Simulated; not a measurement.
# The titanium atom (triplet): density functionals in def2-SVP, part 2 of 2

Gaussian basis; def2-SVP, all electrons in the functionals, frozen cores in the correlation of double hybrids and RPA. The steps go on from the part before.

## Step 12: BHLYP (unrestricted)

The input, in.yaml:

```yaml
crystal:
  periodic: [false, false, false]
  atoms:
    - {symbol: Ti, position_ang: [0.000000, 0.000000, 0.000000]}
basis:
  gaussian: {orbitals: def2-SVP}
magnetization: {spin_polarized: true, initial_magnetization: 2}
hamiltonian: {xc: {name: BHLYP}}
```

Launch:

```
dft run in.yaml --threads 1 --pin off --events-out ev --progress --plain --max-ram 2393MiB
```

The program printed:

```text
Functional definition: BHLYP
  name "BHLYP"
  cite "Becke, J. Chem. Phys. 98, 1372 (1993) doi:10.1063/1.464304"
  cite "Becke, Phys. Rev. A 38, 3098 (1988) doi:10.1103/PhysRevA.38.3098"
  cite "Lee, Yang & Parr, Phys. Rev. B 37, 785 (1988) doi:10.1103/PhysRevB.37.785"
  parameter a = 0.5
  exchange = (1 - a)*b88_x + a*exact_x
  correlation = lyp_c
236 factors; integrals over basis functions are off by at most 9.2e-5 eV
mean field evaluation 1: about -23107.9428 eV, gradient 5.9e0 eV
mean field evaluation 2: about -23108.2090 eV, gradient 1.4e0 eV
mean field evaluation 4: about -23108.3765 eV, gradient 1.2e0 eV
mean field evaluation 8: about -23108.8630 eV, gradient 8.6e-1 eV
mean field evaluation 16: about -23108.7750 eV, gradient 1.9e0 eV
mean field evaluation 32: about -23108.8714 eV, gradient 1.3e-5 eV
mean field -23108.87140268 eV, -849.2353602930 hartree, gradient 1.3e-5 eV, S^2 2.002083; 6 other end points of the search recorded, 0 dependent functions left out
reference -23108.87150362 eV, -849.2353640025 hartree; 12, 10 occupied and 19, 21 virtual orbitals, 236 factors
Total energy: -23108.87150362 eV, -849.2353640025 hartree
```

It took 1.6 s on 1 thread of Arm Neoverse V2, shared host.

From the report: ⟨S²⟩ of the determinant 2.002 (pure triplet: 2.00).

## Step 13: CAM-B3LYP (unrestricted)

Changes to in.yaml since step 12:

```diff
@@ -7,2 +7,2 @@
 magnetization: {spin_polarized: true, initial_magnetization: 2}
-hamiltonian: {xc: {name: BHLYP}}
+hamiltonian: {xc: {name: CAM-B3LYP}}
```

The command is unchanged.

The program printed:

```text
Functional definition: CAM-B3LYP
  name "CAM-B3LYP"
  cite "Yanai, Tew & Handy, Chem. Phys. Lett. 393, 51 (2004) doi:10.1016/j.cplett.2004.06.011"
  cite "Iikura, Tsuneda, Yanai & Hirao, J. Chem. Phys. 115, 3540 (2001) doi:10.1063/1.1383587"
  cite "Becke, Phys. Rev. A 38, 3098 (1988) doi:10.1103/PhysRevA.38.3098"
  cite "Lee, Yang & Parr, Phys. Rev. B 37, 785 (1988) doi:10.1103/PhysRevB.37.785"
  cite "Vosko, Wilk & Nusair, Can. J. Phys. 58, 1200 (1980) doi:10.1139/p80-159"
  parameter alpha = 0.19
  parameter beta = 0.46
  parameter omega = 0.33/bohr
  parameter ac = 0.81
  # Exact exchange under (alpha + beta erf(omega r))/r, Becke's under what is left of 1/r.
  exchange = (1 - alpha - beta)*b88_x + beta*b88_x_sr(omega) + alpha*exact_x + beta*exact_x_lr(omega)
  correlation = (1 - ac)*vwn5_c + ac*lyp_c
236 factors; integrals over basis functions are off by at most 9.2e-5 eV
63 factors; integrals over basis functions are off by at most 6.1e-4 eV
mean field evaluation 1: about -23108.9503 eV, gradient 5.7e0 eV
mean field evaluation 2: about -23109.1514 eV, gradient 1.2e0 eV
mean field evaluation 4: about -23109.2773 eV, gradient 1.1e0 eV
mean field evaluation 8: about -23109.7181 eV, gradient 1.6e0 eV
mean field evaluation 16: about -23108.9042 eV, gradient 7.3e0 eV
mean field evaluation 32: about -23109.7159 eV, gradient 1.7e0 eV
mean field -23109.79760698 eV, -849.2693976732 hartree, gradient 1.3e-5 eV, S^2 2.001832; 6 other end points of the search recorded, 0 dependent functions left out
reference -23109.79768132 eV, -849.2694004052 hartree; 12, 10 occupied and 19, 21 virtual orbitals, 236 factors
Total energy: -23109.79768132 eV, -849.2694004052 hartree
```

Wall time 1.9 s (1 thread of Arm Neoverse V2, shared host).

From the report: ⟨S²⟩ of the determinant 2.002 (pure triplet: 2.00).

## Step 14: wB97X-V (unrestricted)

Changes to in.yaml since step 13:

```diff
@@ -7,2 +7,2 @@
 magnetization: {spin_polarized: true, initial_magnetization: 2}
-hamiltonian: {xc: {name: CAM-B3LYP}}
+hamiltonian: {xc: {name: wB97X-V}}
```

Same command.

The program printed:

```text
Functional definition: wB97X-V
  name "wB97X-V"
  cite "Mardirossian & Head-Gordon, Phys. Chem. Chem. Phys. 16, 9904 (2014) doi:10.1039/C3CP54374A"
  cite "Becke, J. Chem. Phys. 107, 8554 (1997) doi:10.1063/1.475007"
  cite "Vydrov & Van Voorhis, J. Chem. Phys. 133, 244103 (2010) doi:10.1063/1.3521275"
  parameter omega = 0.3/bohr
  parameter cx = 0.167
  parameter cx1 = 0.603
  parameter cx2 = 1.194
  parameter css0 = 0.556
  parameter css1 = -0.257
  parameter cos0 = 1.219
  parameter cos1 = -1.850
  parameter b = 6.0
  parameter c = 0.01
  exchange = spin_sum(e_x_unif_sr(omega)*poly(b97_u_x, 1 - cx, cx1, cx2)) + cx*exact_x_sr(omega) + exact_x_lr(omega)
  correlation = spin_sum(e_c_pw_same_spin*poly(b97_u_same, css0, css1))
      + integral(e_c_pw_opposite_spin*poly(b97_u_opposite, cos0, cos1)) + vv10(b, c)
236 factors; integrals over basis functions are off by at most 9.2e-5 eV
55 factors; integrals over basis functions are off by at most 4.0e-4 eV
mean field evaluation 1: about -23104.6761 eV, gradient 5.5e0 eV
mean field evaluation 2: about -23104.8485 eV, gradient 1.1e0 eV
mean field evaluation 4: about -23104.9556 eV, gradient 1.0e0 eV
mean field evaluation 8: about -23105.4306 eV, gradient 8.8e-1 eV
mean field evaluation 16: about -23105.2376 eV, gradient 1.5e0 eV
mean field evaluation 32: about -23105.4325 eV, gradient 2.4e-5 eV
mean field -23105.43247868 eV, -849.1089821667 hartree, gradient 2.4e-5 eV, S^2 2.001688; 6 other end points of the search recorded, 0 dependent functions left out
reference -23105.43247760 eV, -849.1089821271 hartree; 12, 10 occupied and 19, 21 virtual orbitals, 236 factors
Total energy: -23105.43247760 eV, -849.1089821271 hartree
```

It took 5.5 s on 1 thread of Arm Neoverse V2, shared host.

From the report: ⟨S²⟩ of the determinant 2.002 (pure triplet: 2.00).

## Step 15: wB97M-V (unrestricted)

Changes to in.yaml since step 14:

```diff
@@ -7,2 +7,3 @@
 magnetization: {spin_polarized: true, initial_magnetization: 2}
-hamiltonian: {xc: {name: wB97X-V}}
+hamiltonian: {xc: {name: wB97M-V}}
+output: {orbitals: {seedname: orbitals}}
```

The command is unchanged.

The program printed:

```text
Functional definition: wB97M-V
  name "wB97M-V"
  cite "Mardirossian & Head-Gordon, J. Chem. Phys. 144, 214110 (2016) doi:10.1063/1.4952647"
  cite "Becke, J. Chem. Phys. 107, 8554 (1997) doi:10.1063/1.475007"
  cite "Vydrov & Van Voorhis, J. Chem. Phys. 133, 244103 (2010) doi:10.1063/1.3521275"
  # Of w^i u^j: cxij and so on, Table III.
  parameter omega = 0.3/bohr
  parameter cx = 0.15
  parameter cx01 = 1.007
  parameter cx10 = 0.259
  parameter css00 = 0.443
  parameter css04 = -1.437
  parameter css10 = -4.535
  parameter css20 = -3.390
  parameter css43 = 4.278
  parameter cos00 = 1.000
  parameter cos10 = 1.358
  parameter cos20 = 2.924
  parameter cos21 = -8.812
  parameter cos60 = -1.390
  parameter cos61 = 9.142
  parameter b = 6.0
  parameter c = 0.01
  gx(w, u) = 1 - cx + cx01*u + cx10*w
  gss(w, u) = css00 + css04*u^4 + css10*w + css20*w^2 + css43*w^4*u^3
  gos(w, u) = cos00 + cos10*w + (cos20 + cos21*u)*w^2 + (cos60 + cos61*u)*w^6
  exchange = spin_sum(e_x_unif_sr(omega)*gx(b97_w, b97_u_x)) + cx*exact_x_sr(omega) + exact_x_lr(omega)
  correlation = spin_sum(e_c_pw_mod_same_spin*gss(b97_w, b97_u_same))
      + integral(e_c_pw_mod_opposite_spin*gos(b97_w_opposite, b97_u_opposite)) + vv10(b, c)
236 factors; integrals over basis functions are off by at most 9.2e-5 eV
55 factors; integrals over basis functions are off by at most 4.0e-4 eV
mean field evaluation 1: about -23107.4907 eV, gradient 3.2e0 eV
mean field evaluation 2: about -23107.5581 eV, gradient 5.9e-1 eV
mean field evaluation 4: about -23107.5616 eV, gradient 1.5e-1 eV
mean field evaluation 8: about -23107.5668 eV, gradient 3.4e-2 eV
mean field evaluation 16: about -23107.5670 eV, gradient 1.3e-3 eV
mean field evaluation 32: about -23107.5289 eV, gradient 6.7e-1 eV
mean field -23107.56701506 eV, -849.1874249321 hartree, gradient 2.0e-5 eV, S^2 2.001196; 6 other end points of the search recorded, 0 dependent functions left out
reference -23107.56705029 eV, -849.1874262268 hartree; 12, 10 occupied and 19, 21 virtual orbitals, 236 factors
Total energy: -23107.56705029 eV, -849.1874262268 hartree
```

Wall time 8.5 s (1 thread of Arm Neoverse V2, shared host).

From the report: ⟨S²⟩ of the determinant 2.001 (pure triplet: 2.00).

## Step 16: HSE06 (unrestricted)

Changes to in.yaml since step 15:

```diff
@@ -7,3 +7,2 @@
 magnetization: {spin_polarized: true, initial_magnetization: 2}
-hamiltonian: {xc: {name: wB97M-V}}
-output: {orbitals: {seedname: orbitals}}
+hamiltonian: {xc: {name: HSE06}}
```

Launched as before.

The program printed:

```text
Functional definition: HSE06
  name "HSE06"
  cite "Heyd, Scuseria & Ernzerhof, J. Chem. Phys. 118, 8207 (2003) doi:10.1063/1.1564060"
  cite "Krukau, Vydrov, Izmaylov & Scuseria, J. Chem. Phys. 125, 224106 (2006) doi:10.1063/1.2404663"
  cite "Heyd & Scuseria, J. Chem. Phys. 120, 7274 (2004) doi:10.1063/1.1668634"
  cite "Ernzerhof & Perdew, J. Chem. Phys. 109, 3313 (1998) doi:10.1063/1.476928"
  cite "Perdew, Burke & Ernzerhof, Phys. Rev. Lett. 77, 3865 (1996) doi:10.1103/PhysRevLett.77.3865"
  parent pbe
  parameter a = 0.25
  parameter omega = 0.11/bohr
  # The whole range is PBE's own exchange, as in plane waves. The composition of these papers is wPBEh.
  exchange = pbe_x - a*pbe_x_sr(omega) + a*exact_x_sr(omega)
  correlation = pbe_c
236 factors; integrals over basis functions are off by at most 9.2e-5 eV
35 factors; integrals over basis functions are off by at most 5.5e-6 eV
mean field evaluation 1: about -23097.3702 eV, gradient 1.8e1 eV
mean field evaluation 2: about -23075.6910 eV, gradient 3.0e1 eV
mean field evaluation 4: about -23100.9356 eV, gradient 9.0e0 eV
mean field evaluation 8: about -23103.0881 eV, gradient 1.7e0 eV
mean field evaluation 16: about -23103.1395 eV, gradient 3.2e-2 eV
mean field evaluation 32: about -23103.1398 eV, gradient 3.2e-5 eV
mean field -23103.13984935 eV, -849.0247295929 hartree, gradient 4.4e-6 eV, S^2 2.002819; 6 other end points of the search recorded, 0 dependent functions left out
reference -23103.13988133 eV, -849.0247307681 hartree; 12, 10 occupied and 19, 21 virtual orbitals, 236 factors
Total energy: -23103.13988133 eV, -849.0247307681 hartree
```

It took 2.4 s on 1 thread of Arm Neoverse V2, shared host.

From the report: ⟨S²⟩ of the determinant 2.003 (pure triplet: 2.00).

## Step 17: B2PLYP (unrestricted)

Changes to in.yaml since step 16:

```diff
@@ -7,2 +7,3 @@
 magnetization: {spin_polarized: true, initial_magnetization: 2}
-hamiltonian: {xc: {name: HSE06}}
+hamiltonian: {xc: {name: B2PLYP}}
+correlation: {electrons: outside_noble_gas}
```

Launched as before.

The program printed:

```text
Functional definition: B2PLYP
  name "B2PLYP"
  cite "Grimme, J. Chem. Phys. 124, 034108 (2006) doi:10.1063/1.2148954"
  cite "Becke, Phys. Rev. A 38, 3098 (1988) doi:10.1103/PhysRevA.38.3098"
  cite "Lee, Yang & Parr, Phys. Rev. B 37, 785 (1988) doi:10.1103/PhysRevB.37.785"
  parameter a = 0.53
  parameter c = 0.27
  exchange = (1 - a)*b88_x + a*exact_x
  correlation = (1 - c)*lyp_c + c*(mp2_os + mp2_ss)
236 factors; integrals over basis functions are off by at most 9.2e-5 eV
mean field evaluation 1: about -23101.7624 eV, gradient 5.3e0 eV
mean field evaluation 2: about -23101.7644 eV, gradient 5.4e0 eV
mean field evaluation 4: about -23101.9762 eV, gradient 2.8e-1 eV
mean field evaluation 8: about -23101.9835 eV, gradient 5.0e-2 eV
mean field evaluation 16: about -23101.9839 eV, gradient 1.8e-3 eV
mean field evaluation 32: about -23101.5710 eV, gradient 3.9e0 eV
mean field -23101.98393030 eV, -848.9822503516 hartree, gradient 7.8e-6 eV, S^2 2.002972; 6 other end points of the search recorded, 0 dependent functions left out
9 core orbitals not correlated: weight in the atoms' cores, before any rotation towards them, 1.000 or more for the frozen orbitals, at most 0.000 for the correlated occupied ones
reference -23101.98402321 eV, -848.9822537656 hartree; 3, 1 occupied and 19, 21 virtual orbitals, 236 factors
second order -1.03809405 eV of doubles, -0.00000000 eV of singles
Total energy: -23102.26430860 eV, -848.9925540639 hartree
```

Run time: 2 s. Hardware: 1 thread of Arm Neoverse V2, shared host.

From the report: ⟨S²⟩ of the determinant 2.003 (pure triplet: 2.00).

## Step 18: PBE-QIDH (unrestricted)

Changes to in.yaml since step 17:

```diff
@@ -7,3 +7,3 @@
 magnetization: {spin_polarized: true, initial_magnetization: 2}
-hamiltonian: {xc: {name: B2PLYP}}
+hamiltonian: {xc: {name: PBE-QIDH}}
 correlation: {electrons: outside_noble_gas}
```

Same command.

The program printed:

```text
Functional definition: PBE-QIDH
  name "PBE-QIDH"
  cite "Brémond, Sancho-García, Pérez-Jiménez & Adamo, J. Chem. Phys. 141, 031101 (2014) doi:10.1063/1.4890314"
  cite "Perdew, Burke & Ernzerhof, Phys. Rev. Lett. 77, 3865 (1996) doi:10.1103/PhysRevLett.77.3865"
  parameter a = 3^(-1/3)
  parameter c = 1/3
  exchange = (1 - a)*pbe_x + a*exact_x
  correlation = (1 - c)*pbe_c + c*(mp2_os + mp2_ss)
236 factors; integrals over basis functions are off by at most 9.2e-5 eV
mean field evaluation 1: about -23097.0772 eV, gradient 6.9e0 eV
mean field evaluation 2: about -23097.0791 eV, gradient 6.9e0 eV
mean field evaluation 4: about -23097.4662 eV, gradient 4.5e-1 eV
mean field evaluation 8: about -23097.4924 eV, gradient 1.3e-1 eV
mean field evaluation 16: about -23097.4953 eV, gradient 8.3e-3 eV
mean field evaluation 32: about -23097.4914 eV, gradient 8.0e-1 eV
mean field -23097.49528581 eV, -848.8172957088 hartree, gradient 2.2e-6 eV, S^2 2.004433; 6 other end points of the search recorded, 0 dependent functions left out
9 core orbitals not correlated: weight in the atoms' cores, before any rotation towards them, 1.000 or more for the frozen orbitals, at most 0.000 for the correlated occupied ones
reference -23097.49529496 eV, -848.8172960450 hartree; 3, 1 occupied and 19, 21 virtual orbitals, 236 factors
second order -0.92452107 eV of doubles, -0.00000000 eV of singles
Total energy: -23097.80346865 eV, -848.8286212193 hartree
```

Wall time 2.1 s (1 thread of Arm Neoverse V2, shared host).

From the report: ⟨S²⟩ of the determinant 2.004 (pure triplet: 2.00).

## Step 19: RPA-PBE

The input, in.yaml:

```yaml
crystal:
  periodic: [false, false, false]
  atoms:
    - {symbol: Ti, position_ang: [0.000000, 0.000000, 0.000000]}
basis:
  gaussian: {orbitals: def2-SVP}
magnetization: {spin_polarized: true, initial_magnetization: 2}
hamiltonian: {xc: {name: PBE}}
correlation: {method: rpa, electrons: outside_noble_gas}
```

Same command.

The program printed:

```text
Functional definition: PBE
  name "PBE"
  cite "Perdew, Burke & Ernzerhof, Phys. Rev. Lett. 77, 3865 (1996) doi:10.1103/PhysRevLett.77.3865"
  parent pbe
  parameter kappa = 0.804
  parameter beta = 0.06672455060314922
  exchange = pbe_x(kappa = kappa, mu = beta*pi^2/3)
  correlation = pbe_c(beta = beta)
236 factors; integrals over basis functions are off by at most 9.2e-5 eV
mean field evaluation 1: about -23085.7330 eV, gradient 3.8e1 eV
mean field evaluation 2: about -23085.7311 eV, gradient 3.8e1 eV
mean field evaluation 4: about -23100.4462 eV, gradient 1.4e1 eV
mean field evaluation 8: about -23102.1359 eV, gradient 2.6e0 eV
mean field evaluation 16: about -23102.2001 eV, gradient 9.5e-2 eV
mean field evaluation 32: about -23102.2277 eV, gradient 2.4e-5 eV
mean field evaluation 64: about -23102.1080 eV, gradient 1.9e-6 eV
mean field evaluation 96: about -23102.2206 eV, gradient 1.6e-2 eV
mean field evaluation 128: about -23099.7490 eV, gradient 1.3e1 eV
mean field evaluation 160: about -23102.2227 eV, gradient 2.1e-1 eV
mean field evaluation 192: about -23102.2277 eV, gradient 1.9e-2 eV
mean field evaluation 224: about -23102.2219 eV, gradient 3.7e-1 eV
mean field evaluation 256: about -23101.5675 eV, gradient 5.3e0 eV
mean field evaluation 288: about -23102.2277 eV, gradient 8.8e-4 eV
mean field evaluation 320: about -23102.2277 eV, gradient 1.4e-2 eV
mean field evaluation 352: about -23102.2206 eV, gradient 2.5e-3 eV
mean field evaluation 384: about -23100.9874 eV, gradient 1.3e0 eV
mean field evaluation 416: about -23102.1304 eV, gradient 2.4e0 eV
mean field -23102.22770512 eV, -848.9912089106 hartree, gradient 2.1e-6 eV, S^2 2.246718; 14 other end points of the search recorded, 0 dependent functions left out
9 core orbitals not correlated: weight in the atoms' cores, before any rotation towards them, 1.000 or more for the frozen orbitals, at most 0.000 for the correlated occupied ones
reference -23082.58958678 eV, -848.2695213730 hartree; 3, 1 occupied and 19, 21 virtual orbitals, 236 factors
Total energy: -23085.36151816 eV, -848.3713879724 hartree
```

It took 17 s on 1 thread of Arm Neoverse V2, shared host.

From the report: ⟨S²⟩ of the determinant 2.247 (pure triplet: 2.00).

## Step 20: Side by side

```csv
functional,energy (eV),⟨S²⟩,time
SPW92,-23052.2938,2.245,6.5 s
PBE,-23102.2277,2.247,16 s
BLYP,-23109.3522,2.169,17 s
revPBE,-23105.7645,2.300,18 s
r2SCAN,-23107.6527,2.340,30 s
B97M-V,-23102.9557,2.005,38 s
PBE0,-23103.3573,2.003,1.8 s
B3LYP,-23109.4113,2.002,2.1 s
r2SCANh,-23107.5790,2.213,21 s
r2SCAN0,-23107.5095,2.009,4.2 s
BHLYP,-23108.8715,2.002,1.6 s
CAM-B3LYP,-23109.7977,2.002,1.9 s
wB97X-V,-23105.4325,2.002,5.5 s
wB97M-V,-23107.5671,2.001,8.5 s
HSE06,-23103.1399,2.003,2.4 s
B2PLYP,-23102.2643,2.003,2 s
PBE-QIDH,-23097.8035,2.004,2.1 s
RPA-PBE,-23085.3615,2.247,17 s
```

Orbital levels of the runs that wrote orbitals: PBE HOMO -3.95, LUMO -3.79 eV; PBE0 HOMO -4.68, LUMO -2.27 eV; wB97M-V HOMO -6.35, LUMO 0.50 eV.

## Step 21: What came out

The summary covers parts 1 to 2.

| quantity | value |
| --- | --- |
| spread of total energies | 57.5 eV |
| quickest, slowest | BHLYP 1.6 s, B97M-V 38 s |

In words: Total energies of different functionals can't be ranked; only differences within one functional count. These atomic energies are the zero for atomisation energies at the same level.
